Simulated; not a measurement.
# TiC+ (sextet): one geometry, many settings

Aim: run TiC+ (sextet) at one geometry under a spread of methods and options, and see what each costs and gives.

Method: the settings change from run to run; program: unnamed code, Gaussian basis.

17 further runs of the same task are left out: 7 for a known fault of the program, 2 that didn't finish, 8 set aside as unsound or not needed.

### 1 The system

The geometry is a PBE0/def2-TZVP stationary point (not a proven minimum) of the parent state, kept for this charge and spin.

2 atoms, charge 1, spin multiplicity 6.

Atoms are counted from 1 here; the program's logs count them from 0.

Bond lengths: Ti1–C2 1.772 Å.

### 2 HF/def2-mTZVP

Input file in.yaml:

```yaml
crystal:
  periodic: [false, false, false]
  atoms:
    - {symbol: Ti, position_ang: [0.000000, 0.000000, 0.000000]}
    - {symbol: C, position_ang: [0.000000, 0.000000, 1.771600]}
basis:
  gaussian: {orbitals: def2-mTZVP}
total_charge: 1
magnetization: {spin_polarized: true, initial_magnetization: 5}
hamiltonian: {xc: hf}
scf: {lower_state_search: off}
output: {orbitals: {seedname: orbitals}}
```

On the command line:

```
$ dft run in.yaml --threads 1 --pin off --events-out ev --progress --plain --max-ram 2393MiB
```

Log:

```text
Functional definition: HF
  name "HF"
  cite "Fock, Z. Phys. 61, 126 (1930) doi:10.1007/BF01340294"
  parent pbe
  exchange = exact_x
  correlation = 0
these checks for a lower state are left out or cut short: stability, starts, cluster_reference, orbital_swaps, neighbouring_geometries, increment
512 factors; integrals over basis functions are off by at most 5.9e-4 eV
mean field evaluation 1: about -24103.5264 eV, gradient 1.9e1 eV
mean field evaluation 2: about -24103.6404 eV, gradient 1.9e1 eV
mean field evaluation 4: about -24105.8776 eV, gradient 2.6e0 eV
mean field evaluation 8: about -24106.1588 eV, gradient 7.0e-1 eV
mean field evaluation 16: about -24106.1930 eV, gradient 1.7e-6 eV
mean field -24106.19303943 eV, -885.8862544345 hartree, gradient 1.7e-6 eV, S^2 8.753594; 0 other end points of the search recorded, 0 dependent functions left out
reference -24106.19303943 eV, -885.8862544345 hartree; 16, 11 occupied and 36, 41 virtual orbitals, 512 factors
Total energy: -24106.19303943 eV, -885.8862544345 hartree
Checks for a lower state left out: stability, starts, cluster_reference, orbital_swaps, neighbouring_geometries, increment
```

It took 0.36 s on 1 thread of Arm Neoverse V2, shared host.

From the report: ⟨S²⟩ of the determinant 8.754 (pure sextet: 8.75).

### 3 NEVPT2(9,7)/def2-SVP

Input file in.yaml:

```yaml
crystal:
  periodic: [false, false, false]
  atoms:
    - {symbol: Ti, position_ang: [0.000000, 0.000000, 0.000000]}
    - {symbol: C, position_ang: [0.000000, 0.000000, 1.771600]}
basis:
  gaussian: {orbitals: def2-SVP, point_charges: [{charge: -0.50, position_ang: [3.153, 0.229, -0.720]}]}
total_charge: 1
magnetization: {spin_polarized: false, initial_magnetization: 5}
correlation: {method: sc_nevpt2, electrons: valence, active_space: {window: {electrons: 9, orbitals: 7}}}
accuracy: high
```

The command is unchanged.

Log (excerpt; [...] marks lines left out):

```text
Functional definition: HF
  name "HF"
  cite "Fock, Z. Phys. 61, 126 (1930) doi:10.1007/BF01340294"
  parent pbe
[...]
953 factors; integrals over basis functions are off by at most 3.7e-9 eV
[...]
mean field -24104.50208413 eV, -885.8241129733 hartree, gradient 3.5e-8 eV, S^2 8.750000; 11 other end points of the search recorded, 0 dependent functions left out
reference -24104.50208413 eV, -885.8241129733 hartree; 16, 11 occupied and 29, 34 virtual orbitals, 953 factors
state -24104.51442260 eV, -885.8245664037 hartree
state -24104.51442260 eV, -885.8245664037 hartree; corrected -24110.69344130 eV, -886.0516411528 hartree
Total energy: -24110.69344130 eV, -886.0516411528 hartree
```

Wall time 10 s (1 thread of Arm Neoverse V2, shared host).

From the report: 21 determinants; active occupations 2.00, 2.00, 1.00, 1.00, 1.00, 1.00, 1.00.

### 4 CCSD(T) on ROHF/def2-SVP

Input file in.yaml:

```yaml
crystal:
  periodic: [false, false, false]
  atoms:
    - {symbol: Ti, position_ang: [0.000000, 0.000000, 0.000000]}
    - {symbol: C, position_ang: [0.000000, 0.000000, 1.771600]}
basis:
  gaussian: {orbitals: def2-SVP}
total_charge: 1
magnetization: {spin_polarized: false, initial_magnetization: 5}
correlation: {method: ccsd_t, electrons: valence}
accuracy: high
scf: {lower_state_search: light}
```

Launched as before.

Log (excerpt; [...] marks lines left out):

```text
Functional definition: HF
  name "HF"
  cite "Fock, Z. Phys. 61, 126 (1930) doi:10.1007/BF01340294"
  parent pbe
[...]
953 factors; integrals over basis functions are off by at most 3.7e-9 eV
[...]
mean field -24102.08751447 eV, -885.7353791751 hartree, gradient 3.1e-8 eV, S^2 8.750000; 17 other end points of the search recorded, 0 dependent functions left out
[...]
determinant -24102.08751447 eV, -885.7353791751 hartree, with singles and doubles -24109.58057157 eV, -886.0107439444 hartree
determinant -24101.88016654 eV, -885.7277592792 hartree, with singles and doubles -24109.16865896 eV, -885.9956064353 hartree
determinant -24101.71845281 eV, -885.7218164091 hartree, with singles and doubles -24109.23397882 eV, -885.9980068959 hartree
determinant -24101.67967849 eV, -885.7203914794 hartree, with singles and doubles -24108.82345259 eV, -885.9829203351 hartree
[...]
determinant -24102.08751447 eV, -885.7353791751 hartree, with singles and doubles -24109.58342996 eV, -886.0108489883 hartree
determinant -24101.88016654 eV, -885.7277592792 hartree, with singles and doubles -24109.22012119 eV, -885.9974976372 hartree
determinant -24101.71845281 eV, -885.7218164091 hartree, with singles and doubles -24109.24133954 eV, -885.9982773973 hartree
[...]
6 core orbitals not correlated: weight in the atoms' cores, before any rotation towards them, 1.000 or more for the frozen orbitals, at most 0.000 for the correlated occupied ones
reference -24102.08751447 eV, -885.7353791751 hartree; 10, 5 occupied and 29, 34 virtual orbitals, 953 factors
second order -6.42556403 eV of doubles, -0.07107082 eV of singles
cycle   1  -7.49591716 eV  change   -1.7e-6 eV  update   1.8e-6
[...]
cycle  12  -7.49592248 eV  change    1.1e-9 eV  update   1.8e-9
perturbative correction -0.24366970 eV, -0.0089546963 hartree
Total energy: -24109.82710665 eV, -886.0198039417 hartree
```

Run time: 17 s. Hardware: 1 thread of Arm Neoverse V2, shared host.

From the report: correlation -7.7396 eV; T1 0.041; largest double amplitude 0.05.

### 5 The runs in one table

| level | correlated | functions | energy (eV) | time |
| --- | --- | --- | --- | --- |
| HF/def2-mTZVP |  | 52 | -24106.1930 | 0.36 s |
| NEVPT2(9,7)/def2-SVP (beside a point charge) | valence | 45 | -24110.6934 | 10 s |
| CCSD(T) on ROHF/def2-SVP | valence | 45 | -24109.8271 | 17 s |

### 6 What came out

| quantity | value |
| --- | --- |
| runs | 3 |
| quickest | HF/def2-mTZVP, 0.36 s |
| slowest | CCSD(T) on ROHF/def2-SVP, 17 s |

In words: Total energies in different bases, with other cores or another treatment of relativity can't be set against each other. CCSD(T) on ROHF/def2-SVP took 47 times as long as HF/def2-mTZVP; the jobs differ in more than the method.
